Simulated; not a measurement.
# CaLa2F: what a guessed cell relaxes into

The task: take a trial cell of CaLa2F to zero force and stress.

Program: an electronic-structure code. Level of theory: DFT PBE, scalar-relativistic, plane waves, PAW. These are calculated values, not measurements.

1 further run of the same task is left out (it didn't finish).

### Step 1. Starting point

It takes space group P4/mmm (No. 123, tetragonal). Conventional cell: a = 3.963 Å, b = 3.963 Å, c = 5.593 Å, α = 90.00°, β = 90.00°, γ = 90.00°. Around Ca (site symmetry 4/mmm) lie 6 La at 2.80 Å. La (site symmetry 4/mmm) is surrounded by 2 F at 2.80 Å and 4 Ca at 2.80 Å. La (site symmetry 4/mmm) has 2 Ca at 2.80 Å and 4 F at 2.80 Å as nearest neighbours. Around F (site symmetry 4/mmm) lie 6 La at 2.80 Å.

Structure file:

```xyz
4
Lattice="3.9625 0.0000 0.0000 0.0000 3.9625 0.0000 0.0000 0.0000 5.5930" Properties=species:S:1:pos:R:3 pbc="T T T"
Ca    1.9813    1.9813    2.7965
La    0.0000    0.0000    2.7965
La    1.9813    1.9813    0.0000
F     0.0000    0.0000    0.0000
```

Recipe of the guess: species swapped into a database cell of SmEuS2 (P4/mmm, No. 123), with Ca on the Sm sites, F on the Eu sites and La on the S sites. Its size is a rough estimate.

### Step 2. A first look at the guess

The input, input.yaml:

```yaml
crystal:
  lattice:
    - [3.96250795, 0.0, 0.0]
    - [0.0, 3.96250795, 0.0]
    - [0.0, 0.0, 5.59302225]
  atoms:
    - { symbol: Ca, position: [0.5, 0.5, 0.5] }
    - { symbol: La, position: [0.0, 0.0, 0.5] }
    - { symbol: La, position: [0.5, 0.5, 0.0] }
    - { symbol: F, position: [0.0, 0.0, 0.0] }
basis:
  ecutwfc: 420
kpoints:
  mp_grid: { grid: [4, 4, 4] }
hamiltonian:
  xc: pbe
scf:
  occupations: { method: gaussian, width: 0.1 }
  lower_state_search: "off"
output:
  forces: true
  stress: true
  eigenvalues: true
```

Launch:

```console
$ dft run input.yaml --threads 1 --pin off --max-ram 2048MiB --backend cpu --events-out ev --progress --plain --runs-dir out
```

Standard output:

```text
[... 37 lines left out ...]
SCF 1 converged in 8 iterations: F = -15123.655326 eV  dr2 = 4.64e-8
SCF converged after 8 iterations
Free energy (F): -15123.655326 eV
Harris-Foulkes:  -15123.655326 eV  (|F-HF|=1.99e-9)
Internal energy: -15123.631486 eV  (E = F + TS)
E sigma→0 (E₀):  -15123.643406 eV
Entropy (-TS):   -0.023840 eV (-5.960 meV/atom)
Fermi energy:    13.291264 eV
--- Per-component energies (eV) ---
  E_band       = -126.240077
  E_kinetic    = 888.860638
  E_local      = -1757.341164  (includes V_loc(G=0)·N_el)
  E_nonlocal   = 332.265177
  E_hartree    = 622.909749
  E_xc         = -501.467645
  E_vxc        = -576.667474  (∫ρ·V_xc dr)
  E_paw        = -11893.625812  (= ΣΔE_a)
  E_vpaw       = -259.177299  (= ΣTr[D̂ρ^β])
  E_aug_tail   = 0.002048  (compensation charges beyond the density's cutoff)
  E_ewald      = -2815.234477
  E_smearing   = -0.023840  (= −TS)
  E_closure    = -0.000000  (closes the sum)
  Σ components = -15123.655326   (vs F -15123.655326, Δ=0.00e0)
--- Forces (eV/Å), atoms counted from 1 ---
  atom   1  Ca     0.00000000     0.00000000     0.00000000
  atom   2  La    -0.00000000     0.00000000     0.00000000
  atom   3  La     0.00000000     0.00000000     0.00000000
  atom   4  F      0.00000000    -0.00000000     0.00000000
  max |Σ_I F_I| component: 1.54e-29 eV/Å
--- Stress (GPa, compression-positive) ---
       11.306904       0.000000       0.000000
        0.000000      11.306904       0.000000
        0.000000       0.000000      12.835746
  P = ⅓ Tr σ = 11.8165 GPa (118.165 kbar)
--- Band table (eV; the first three rows and the last of 18) ---
  k-point 0: bands = ["-27.2433", "-19.9884", "-19.4107", "-11.8621", "-8.8741", "-8.6791", "-8.6791", "-3.5847", "-3.5407", "-3.5407", "-2.9947", "-2.8559", "-2.8559", "6.6699", "6.6699", "6.7962", "10.2465", "10.6306", "12.6834", "12.6834", "12.8820", "13.2401", "13.4635", "13.6805"]
  k-point 1: bands = ["-27.2417", "-20.0007", "-19.4117", "-11.8785", "-8.7060", "-8.6762", "-8.6762", "-3.7540", "-3.5438", "-3.5438", "-3.0491", "-2.8644", "-2.8644", "6.5072", "6.6554", "6.6554", "10.3593", "11.1173", "12.8925", "12.9454", "13.1106", "13.1106", "13.4157", "13.9290"]
  k-point 2: bands = ["-27.2400", "-20.0131", "-19.4126", "-11.8947", "-8.6734", "-8.6734", "-8.5210", "-4.0061", "-3.5471", "-3.5471", "-3.0293", "-2.8727", "-2.8727", "6.2428", "6.6415", "6.6415", "10.4969", "11.6127", "12.5440", "12.9030", "13.2569", "13.7608", "13.7608", "14.6081"]
  k-point 17: bands = ["-27.2087", "-19.9309", "-19.3896", "-11.9253", "-8.9110", "-8.9110", "-8.4798", "-3.9880", "-3.9880", "-3.8929", "-3.0125", "-3.0125", "-2.9631", "6.2713", "6.6987", "6.6987", "12.0786", "12.0786", "13.0047", "13.0047", "13.0124", "14.6370", "14.6726", "14.7968"]
```

It took 3.9 s on 1 thread of Arm Neoverse V1, shared host; peak memory 0.35 GiB.

Read-out: pressure 11.8 GPa, largest force 0.00 eV/Å, gap on this mesh none (metal). A cheap, loose relaxation comes first.

### Step 3. Rough relaxation on the coarse mesh

input.yaml: that of step 2 with these lines changed.

```diff
@@ -23 +23,6 @@
   eigenvalues: true
+relax:
+  adjacent_minimum: "off"
+  f_tol: 0.04
+  max_steps: 70
+  cell: { stress_tol: 0.4 }
```

Launch:

```console
$ dft run input.yaml --threads 1 --pin off --max-ram 2048MiB --backend cpu --events-out ev --progress --plain --runs-dir out
```

Standard output:

```text
Warning: RAYON_NUM_THREADS=1 ignored (pool sized by the plan → 1); use --threads N
Engine: dft, aarch64-unknown-linux-gnu
Pseudopotentials: kind: paw
Pseudopotential: Ca, paw, valence charge 10, recommended cutoff 420 eV (normal), Ca.paw
Pseudopotential: La, paw, valence charge 11, recommended cutoff 420 eV (normal), La.paw
Pseudopotential: F, paw, valence charge 7, recommended cutoff 420 eV (normal), F.paw
Functional definition: PBE
  parameter kappa = 0.804
  parameter beta = 0.06672455060314922
  exchange = pbe_x(kappa = kappa, mu = beta*pi^2/3)
  correlation = pbe_c(beta = beta)
Crystal: 4 atoms, lattice volume = 87.819 Å³
Basis set: ecut = 420 eV, 1715 PW (Γ), exchange–correlation on 54×54×80 points (8 copies of the dense FFT grid, shifted against one another)
Bands: 24, of which v1, the nominal top of the filled ones, is band 20 counted from 1 (19 counted from 0)
Symmetry: 16 space group operations
Space group: P4/mmm (ITA 123), of the structure as read, at distance tolerance 4.4e-5 Å
k-points: 18 of 64
Non-local potential: Ca, projectors of the file, l = 0: 3, l = 1: 2, l = 2: 2
Non-local potential: La, projectors of the file, l = 0: 3, l = 1: 2, l = 2: 2, l = 3: 3
Non-local potential: F, projectors of the file, l = 0: 2, l = 1: 2, l = 2: 1
PAW form: soft (Blöchl's): semilocal exchange-correlation on the pseudo side does not see the compensation charge
PAW one-centre angular grid: Ca, 110 points (default); XC on 64 Gauss nodes
PAW one-centre angular grid: La, 590 points (default); XC on 64 Gauss nodes
PAW one-centre angular grid: F, 110 points (default); XC on 64 Gauss nodes
Initial density: superposition of atomic densities (neutral atoms: chi_scale 0, normalization atom), corrected by the library's trained network
Initial wavefunctions: pseudopotential atomic-orbital guess
Functional: x = pbe(κ = 0.804, μ = 0.2195149727645171), c = pbe(β = 0.06672455060314922)
SCF iter   1: F=—  HF=-15123.690443 eV  |F-HF|=—  |Δ(HF+E_count)|=         —  Δρ=1.07e-2  dr2=1.58e-1  ethr=1.77e-3  ⟨swp⟩=7.8  Hψ=2148  notcnv=0
preconditioner: auto → Resta (q_TF=auto, 2.383 Å⁻¹)  ε∞=3.8  [insulator: Δε(μ)=0.124 eV  Ē_g=13.121 eV  σ=0.100 eV  W_gap=0.54  n_scr=20 (ndim 8)  ℏωp=22.1 eV  f_vac=0.000  D(μ)=4.66/eV (n_scr^D=36)  ε∞_Penn≈3.8]
SCF iter   2: F=—  HF=-15123.655504 eV  |F-HF|=—  |Δ(HF+E_count)|=   3.49e-2  Δρ=3.44e-3  dr2=9.01e-3  ethr=4.06e-4  ⟨swp⟩=3.7  Hψ=1073  notcnv=0  defer=2
preconditioner: auto → Kerker (q_TF=auto, 2.383 Å⁻¹)  [metal: Δε(μ)=0.063 eV  Ē_g=10.857 eV  σ=0.100 eV  W_gap=0.34  n_scr=20 (ndim 8)  ℏωp=19.8 eV  f_vac=0.000  D(μ)=4.75/eV (n_scr^D=36)]
SCF iter   3: F=—  HF=-15123.655266 eV  |F-HF|=—  |Δ(HF+E_count)|=   2.38e-4  Δρ=1.71e-3  dr2=2.40e-3  ethr=2.31e-5  ⟨swp⟩=2.2  Hψ=744  notcnv=0  defer=2
SCF iter   4: F=—  HF=-15123.655440 eV  |F-HF|=—  |Δ(HF+E_count)|=   1.74e-4  Δρ=9.32e-4  dr2=6.77e-4  ethr=6.15e-6  ⟨swp⟩=2.2  Hψ=627  notcnv=0  defer=2
SCF iter   5: F=—  HF=-15123.655321 eV  |F-HF|=—  |Δ(HF+E_count)|=   1.19e-4  Δρ=2.39e-4  dr2=8.68e-5  ethr=1.74e-6  ⟨swp⟩=2.0  Hψ=680  notcnv=0  defer=2
SCF iter   6: F=—  HF=-15123.655326 eV  |F-HF|=—  |Δ(HF+E_count)|=   4.87e-6  Δρ=6.73e-5  dr2=6.30e-6  ethr=2.23e-7  ⟨swp⟩=2.0  Hψ=590  notcnv=0  defer=2
SCF iter   7: F=—  HF=-15123.655326 eV  |F-HF|=—  |Δ(HF+E_count)|=   3.89e-7  Δρ=2.74e-5  dr2=1.25e-6  ethr=1.62e-8  ⟨swp⟩=2.3  Hψ=727  notcnv=0  defer=2
SCF iter   8: F=-15123.655326 eV  HF=-15123.655326 eV  |F-HF|=1.99e-9  |Δ(HF+E_count)|=   6.93e-8  Δρ=6.99e-6  dr2=4.64e-8  ethr=2.56e-10  ⟨swp⟩=6.6  Hψ=2450  notcnv=0
SCF 1 converged in 8 iterations: F = -15123.655326 eV  dr2 = 4.64e-8
relax step   1: F+E_penalty+E_count = -15123.65532578 eV  Δ(F+E_penalty+E_count) = +0.000e0 eV  max|allowed force component| = 3.086e-29 eV/Å  Δτ_max = 0.0000 Å  P = +11.817 GPa  Ω = 87.819 Å³  (8 SCF iters, dr2 threshold 1.00e-7 eV, accepted)
Crystal: 4 atoms, lattice volume = 100.221 Å³
Basis set: ecut = 420 eV, 1923 PW (Γ), exchange–correlation on 54×54×80 points (8 copies of the dense FFT grid, shifted against one another)
Initial density: handed on by an earlier stage of this run
Initial wavefunctions: those handed on with the density
SCF iter   1: F=—  HF=-15125.018123 eV  |F-HF|=—  |Δ(HF+E_count)|=         —  Δρ=3.31e-2  dr2=4.07e0  ethr=3.10e-3  ⟨swp⟩=11.2  Hψ=2769  notcnv=0
preconditioner: auto → Kerker (q_TF=auto, 2.331 Å⁻¹)  [metal: Δε(μ)=0.011 eV  Ē_g=10.983 eV  σ=0.100 eV  W_gap=0.06  n_scr=20 (ndim 8)  ℏωp=18.5 eV  f_vac=0.000  D(μ)=6.20/eV (n_scr^D=58)]
SCF iter   2: F=—  HF=-15124.478220 eV  |F-HF|=—  |Δ(HF+E_count)|=   5.40e-1  Δρ=1.32e-2  dr2=5.56e-1  ethr=3.10e-3  ⟨swp⟩=4.3  Hψ=1054  notcnv=0  defer=2
SCF iter   3: F=—  HF=-15124.364473 eV  |F-HF|=—  |Δ(HF+E_count)|=   1.14e-1  Δρ=6.66e-3  dr2=2.11e-1  ethr=1.43e-3  ⟨swp⟩=3.8  Hψ=741  notcnv=0  defer=3
SCF iter   4: F=—  HF=-15124.306759 eV  |F-HF|=—  |Δ(HF+E_count)|=   5.77e-2  Δρ=2.85e-3  dr2=1.28e-2  ethr=5.41e-4  ⟨swp⟩=3.6  Hψ=680  notcnv=0  defer=3
SCF iter   5: F=—  HF=-15124.305899 eV  |F-HF|=—  |Δ(HF+E_count)|=   8.60e-4  Δρ=2.01e-3  dr2=4.51e-3  ethr=3.29e-5  ⟨swp⟩=3.0  Hψ=1011  notcnv=0  defer=3
SCF iter   6: F=—  HF=-15124.305323 eV  |F-HF|=—  |Δ(HF+E_count)|=   5.76e-4  Δρ=7.53e-4  dr2=4.92e-4  ethr=1.16e-5  ⟨swp⟩=2.4  Hψ=806  notcnv=0  defer=3
SCF iter   7: F=—  HF=-15124.305339 eV  |F-HF|=—  |Δ(HF+E_count)|=   1.60e-5  Δρ=1.50e-4  dr2=3.11e-5  ethr=1.26e-6  ⟨swp⟩=2.0  Hψ=725  notcnv=0  defer=3
SCF iter   8: F=—  HF=-15124.305662 eV  |F-HF|=—  |Δ(HF+E_count)|=   3.23e-4  Δρ=4.45e-5  dr2=2.50e-6  ethr=7.97e-8  ⟨swp⟩=2.0  Hψ=733  notcnv=0  defer=3
SCF iter   9: F=-15124.305662 eV  HF=-15124.305662 eV  |F-HF|=1.78e-8  |Δ(HF+E_count)|=   1.77e-7  Δρ=7.64e-6  dr2=8.73e-8  ethr=1.03e-9  ⟨swp⟩=10.4  Hψ=2844  notcnv=0
SCF 2 converged in 9 iterations: F = -15124.305662 eV  dr2 = 8.73e-8
relax step   2: F+E_penalty+E_count = -15124.30566241 eV  Δ(F+E_penalty+E_count) = -6.503e-1 eV  max|allowed force component| = 1.159e-29 eV/Å  Δτ_max = 0.0000 Å  P = +5.306 GPa  Ω = 100.221 Å³  energy of the carried Pulay correction = -1.076e-2 eV  (9 SCF iters, dr2 threshold 4.00e-7 eV, accepted)
Crystal: 4 atoms, lattice volume = 109.191 Å³
Basis set: ecut = 420 eV, 2137 PW (Γ), exchange–correlation on 54×54×80 points (8 copies of the dense FFT grid, shifted against one another)
SCF iter   1: F=—  HF=-15124.797971 eV  |F-HF|=—  |Δ(HF+E_count)|=         —  Δρ=2.04e-2  dr2=1.55e0  ethr=3.10e-3  ⟨swp⟩=12.3  Hψ=2982  notcnv=0
preconditioner: auto → Kerker (q_TF=auto, 2.298 Å⁻¹)  [metal: Δε(μ)=0.023 eV  Ē_g=10.700 eV  σ=0.100 eV  W_gap=0.13  n_scr=20 (ndim 8)  ℏωp=17.8 eV  f_vac=0.000  D(μ)=5.55/eV (n_scr^D=48)]
SCF iter   2: F=—  HF=-15124.586691 eV  |F-HF|=—  |Δ(HF+E_count)|=   2.11e-1  Δρ=8.68e-3  dr2=2.38e-1  ethr=3.10e-3  ⟨swp⟩=3.6  Hψ=858  notcnv=0  defer=2
SCF iter   3: F=—  HF=-15124.539250 eV  |F-HF|=—  |Δ(HF+E_count)|=   4.74e-2  Δρ=4.08e-3  dr2=9.27e-2  ethr=6.11e-4  ⟨swp⟩=3.6  Hψ=677  notcnv=0  defer=2
SCF iter   4: F=—  HF=-15124.515230 eV  |F-HF|=—  |Δ(HF+E_count)|=   2.40e-2  Δρ=2.10e-3  dr2=5.47e-3  ethr=2.38e-4  ⟨swp⟩=3.2  Hψ=706  notcnv=0  defer=2
SCF iter   5: F=—  HF=-15124.515349 eV  |F-HF|=—  |Δ(HF+E_count)|=   1.19e-4  Δρ=1.43e-3  dr2=3.07e-3  ethr=1.40e-5  ⟨swp⟩=2.7  Hψ=967  notcnv=0  defer=3
SCF iter   6: F=—  HF=-15124.514955 eV  |F-HF|=—  |Δ(HF+E_count)|=   3.95e-4  Δρ=4.11e-4  dr2=1.55e-4  ethr=7.87e-6  ⟨swp⟩=2.3  Hψ=725  notcnv=0  defer=3
SCF iter   7: F=—  HF=-15124.515583 eV  |F-HF|=—  |Δ(HF+E_count)|=   6.28e-4  Δρ=9.60e-5  dr2=1.46e-5  ethr=3.97e-7  ⟨swp⟩=2.0  Hψ=740  notcnv=0  defer=3
SCF iter   8: F=—  HF=-15124.515586 eV  |F-HF|=—  |Δ(HF+E_count)|=   3.88e-6  Δρ=2.66e-5  dr2=1.02e-6  ethr=3.74e-8  ⟨swp⟩=2.0  Hψ=683  notcnv=0  defer=3
SCF iter   9: F=-15124.515587 eV  HF=-15124.515587 eV  |F-HF|=1.35e-8  |Δ(HF+E_count)|=   3.64e-7  Δρ=7.90e-6  dr2=1.19e-7  ethr=1.03e-9  ⟨swp⟩=9.7  Hψ=2772  notcnv=0
SCF 3 converged in 9 iterations: F = -15124.515587 eV  dr2 = 1.19e-7
relax step   3: F+E_penalty+E_count = -15124.51558683 eV  Δ(F+E_penalty+E_count) = -2.099e-1 eV  max|allowed force component| = 2.786e-30 eV/Å  Δτ_max = 0.0000 Å  P = +1.572 GPa  Ω = 109.191 Å³  energy of the carried Pulay correction = -1.776e-2 eV  (9 SCF iters, dr2 threshold 4.00e-7 eV, accepted)
[... 13 lines left out ...]
relax step   4: F+E_penalty+E_count = -15124.54116018 eV  Δ(F+E_penalty+E_count) = -2.557e-2 eV  max|allowed force component| = 1.408e-29 eV/Å  Δτ_max = 0.0000 Å  P = +0.043 GPa  Ω = 113.554 Å³  energy of the carried Pulay correction = -2.095e-2 eV  (8 SCF iters, dr2 threshold 4.00e-7 eV, accepted)
[... 12 lines left out ...]
relax step   5: F+E_penalty+E_count = -15124.65191331 eV  Δ(F+E_penalty+E_count) = -1.108e-1 eV  max|allowed force component| = 1.065e-29 eV/Å  Δτ_max = 0.0000 Å  P = +1.409 GPa  Ω = 113.554 Å³  stress off target by 2.14e0 GPa  SCF on the basis re-selected at this cell (its energy is not comparable with the rows above)  (7 SCF iters)
[... 15 lines left out ...]
relax step   6: F+E_penalty+E_count = -15124.67820614 eV  Δ(F+E_penalty+E_count) = -2.629e-2 eV  max|allowed force component| = 1.077e-29 eV/Å  Δτ_max = 0.0000 Å  P = +0.509 GPa  Ω = 117.761 Å³  energy of the carried Pulay correction = -3.433e-3 eV  (8 SCF iters, dr2 threshold 4.00e-7 eV, accepted)
[... 13 lines left out ...]
relax step   7: F+E_penalty+E_count = -15124.67985856 eV  Δ(F+E_penalty+E_count) = -1.652e-3 eV  max|allowed force component| = 4.758e-30 eV/Å  Δτ_max = 0.0000 Å  P = -0.015 GPa  Ω = 120.754 Å³  energy of the carried Pulay correction = -6.634e-3 eV  (8 SCF iters, dr2 threshold 4.00e-7 eV, accepted)
iter 1 solved again at ethr=1.24e-6 eV; its pass at ethr=3.10e-3 eV (dr2=4.85e-4 eV) is discarded
SCF iter   1: F=—  HF=-15124.687356 eV  |F-HF|=—  |Δ(HF+E_count)|=         —  Δρ=3.70e-4  dr2=2.60e-5  ethr=1.24e-6  ⟨swp⟩=4.7  Hψ=3593  notcnv=0
preconditioner: auto → Kerker (q_TF=auto, 2.260 Å⁻¹)  [metal: Δε(μ)=0.018 eV  Ē_g=3.596 eV  σ=0.100 eV  W_gap=0.10  n_scr=20 (ndim 8)  ℏωp=12.2 eV  f_vac=0.000  D(μ)=5.52/eV (n_scr^D=44)]
SCF iter   2: F=—  HF=-15124.687473 eV  |F-HF|=—  |Δ(HF+E_count)|=   1.18e-4  Δρ=1.62e-4  dr2=9.41e-6  ethr=6.65e-8  ⟨swp⟩=2.1  Hψ=728  notcnv=0
SCF iter   3: F=—  HF=-15124.687482 eV  |F-HF|=—  |Δ(HF+E_count)|=   9.08e-6  Δρ=8.18e-5  dr2=1.14e-6  ethr=2.41e-8  ⟨swp⟩=2.0  Hψ=531  notcnv=0
SCF iter   4: F=—  HF=-15124.687485 eV  |F-HF|=—  |Δ(HF+E_count)|=   2.68e-6  Δρ=3.99e-6  dr2=4.18e-8  ethr=2.91e-9  ⟨swp⟩=2.2  Hψ=730  notcnv=0
SCF iter   5: F=—  HF=-15124.687485 eV  |F-HF|=—  |Δ(HF+E_count)|=   1.05e-9  Δρ=2.00e-6  dr2=5.35e-9  ethr=1.07e-10  ⟨swp⟩=2.3  Hψ=746  notcnv=0
SCF iter   6: F=-15124.687485 eV  HF=-15124.687485 eV  |F-HF|=8.91e-11  |Δ(HF+E_count)|=   3.56e-9  Δρ=5.31e-7  dr2=6.83e-10  ethr=6.56e-12  ⟨swp⟩=8.9  Hψ=1911  notcnv=0
SCF 8 converged in 6 iterations: F = -15124.687485 eV  dr2 = 6.83e-10
relax step   8: F+E_penalty+E_count = -15124.68748491 eV  Δ(F+E_penalty+E_count) = -7.626e-3 eV  max|allowed force component| = 1.479e-31 eV/Å  Δτ_max = 0.0000 Å  P = +0.016 GPa  Ω = 120.754 Å³  stress off target by 3.45e-2 GPa  SCF on the basis re-selected at this cell (its energy is not comparable with the rows above)  (6 SCF iters)
basis re-selected at this cell: Δ(F+E_penalty+E_count) = -7.626e-3 eV, ΔP = +0.031 GPa vs the last step (what re-selecting the basis moved, of the pressure what is left beyond the Pulay correction that the steps carried, after the strain that the cell walked since its last selection, with what the two solves' SCF thresholds leave and, on support functions, any second-order correction that the steps lacked; it is no measure of the basis error at this ecutwfc). This SCF's stress stands 3.45e-2 GPa from its target on what of the cell is left free (relax.cell.stress_tol is 4.00e-1 GPa) and its largest allowed force component is 1.48e-31 eV/Å (relax.f_tol is 4.00e-2 eV/Å): within both
SCF converged after 6 iterations
Free energy (F): -15124.687485 eV
Harris-Foulkes:  -15124.687485 eV  (|F-HF|=8.91e-11)
Internal energy: -15124.659863 eV  (E = F + TS)
E sigma→0 (E₀):  -15124.673674 eV
Entropy (-TS):   -0.027622 eV (-6.905 meV/atom)
Fermi energy:    8.991166 eV
--- Per-component energies (eV) ---
  E_band       = -286.620293
  E_kinetic    = 867.700532
  E_local      = -2159.212087  (includes V_loc(G=0)·N_el)
  E_nonlocal   = 330.891724
  E_hartree    = 749.295103
  E_xc         = -493.778892
  E_vxc        = -566.017256  (∫ρ·V_xc dr)
  E_paw        = -11892.550393  (= ΣΔE_a)
  E_vpaw       = -258.575845  (= ΣTr[D̂ρ^β])
  E_aug_tail   = 0.002033  (compensation charges beyond the density's cutoff)
  E_ewald      = -2527.007884
  E_smearing   = -0.027622  (= −TS)
  E_closure    = -0.000000  (closes the sum)
  Σ components = -15124.687485   (vs F -15124.687485, Δ=0.00e0)
--- Forces (eV/Å), atoms counted from 1 ---
  atom   1  Ca     0.00000000     0.00000000     0.00000000
  atom   2  La    -0.00000000     0.00000000     0.00000000
  atom   3  La     0.00000000     0.00000000     0.00000000
  atom   4  F     -0.00000000     0.00000000     0.00000000
  max |Σ_I F_I| component: 3.94e-31 eV/Å
--- Stress (GPa, compression-positive) ---
        0.034524       0.000000       0.000000
        0.000000       0.034524       0.000000
        0.000000       0.000000      -0.021550
  P = ⅓ Tr σ = 0.0158 GPa (0.158 kbar)
--- Band table (eV; the first three rows and the last of 18) ---
  k-point 0: bands = ["-31.8315", "-24.7940", "-24.0169", "-14.6351", "-13.0533", "-13.0533", "-12.9436", "-8.3693", "-8.3676", "-8.3676", "-7.6296", "-7.6176", "-7.6176", "3.7262", "3.7262", "3.8281", "6.0378", "7.1382", "8.8871", "9.0376", "9.2298", "9.2298", "9.2624", "9.4113"]
  k-point 1: bands = ["-31.8314", "-24.7947", "-24.0170", "-14.6368", "-13.0531", "-13.0531", "-12.9251", "-8.3995", "-8.3676", "-8.3676", "-7.6315", "-7.6185", "-7.6185", "3.7219", "3.7219", "3.7305", "6.3835", "7.1962", "8.6049", "9.0390", "9.0438", "9.4369", "9.4369", "9.5944"]
  k-point 2: bands = ["-31.8313", "-24.7954", "-24.0170", "-14.6385", "-13.0529", "-13.0529", "-12.9063", "-8.4307", "-8.3677", "-8.3677", "-7.6325", "-7.6194", "-7.6194", "3.6425", "3.7179", "3.7179", "6.8528", "7.2625", "8.1713", "8.8555", "9.0403", "9.6442", "9.6442", "9.8495"]
  k-point 17: bands = ["-31.8243", "-24.7721", "-24.0028", "-14.6413", "-13.1289", "-13.1289", "-12.8940", "-8.5428", "-8.5428", "-8.3879", "-7.7305", "-7.7305", "-7.5980", "3.6598", "3.6598", "3.7194", "8.3690", "8.3690", "8.4245", "8.9317", "8.9317", "9.7655", "9.8984", "9.8984"]
--- Relaxed structure (6 steps of the walk, 6 accepted, 2 SCFs on fresh bases) ---
  F+E_penalty+E_count = -15124.68748491 eV   max|allowed force component| = 1.479e-31 eV/Å   (the final SCF, on the basis selected at the relaxed cell)
  cell:  # Å, volume = 120.7544 Å³
    - [4.30427345988665, -2.4036785494682718e-33, 0.0]
    - [-2.4036785494682718e-33, 4.30427345988665, 0.0]
    - [0.0, 0.0, 6.5178357028690925]
  atoms:
    - { symbol: Ca, position: [0.5, 0.5, 0.49999999999999994] }
    - { symbol: La, position: [-4.6596947560801946e-36, 1.682770555713188e-36, 0.49999999999999994] }
    - { symbol: La, position: [0.5, 0.5, 0.0] }
    - { symbol: F, position: [-1.526507992430346e-35, -2.586082383328289e-36, 0.0] }
```

Run time: 37 s. Hardware: 1 thread of Arm Neoverse V1, shared host; peak memory 0.39 GiB.

Step by step:

| step | E - E(step 1) (eV/cell) | largest force component (eV/Å) | pressure (GPa) | volume (Å³) |
| --- | --- | --- | --- | --- |
| 1 | 0.0000 | 0.0000 | 11.82 | 87.82 |
| 2 | -0.6503 | 0.0000 | 5.31 | 100.22 |
| 3 | -0.8603 | 0.0000 | 1.57 | 109.19 |
| 4 | -0.8858 | 0.0000 | 0.04 | 113.55 |
| 5 | -0.9966 | 0.0000 | 1.41 | 113.55 |
| 6 | -1.0229 | 0.0000 | 0.51 | 117.76 |
| 7 | -1.0245 | 0.0000 | -0.02 | 120.75 |
| 8 | -1.0322 | 0.0000 | 0.02 | 120.75 |

Step 1 is the start. Steps 5, 8 each repeat the geometry before them on a plane-wave basis chosen anew, so the energy can jump there without any move.

|  | before | after | change |
| --- | --- | --- | --- |
| a (Å) | 3.963 | 4.304 | +8.6 % |
| b (Å) | 3.963 | 4.304 | +8.6 % |
| c (Å) | 5.593 | 6.518 | +16.5 % |
| volume (Å³/atom) | 21.95 | 30.19 | +37.5 % |
| shortest distance (Å) | 2.797 | 3.044 | +8.8 % |
| space group (0.01 Å) | P4/mmm | P4/mmm | same |

The run keeps the 16 symmetry operations of the start, so it could not have lowered the symmetry.

(Part 1 of 2 ends here.)
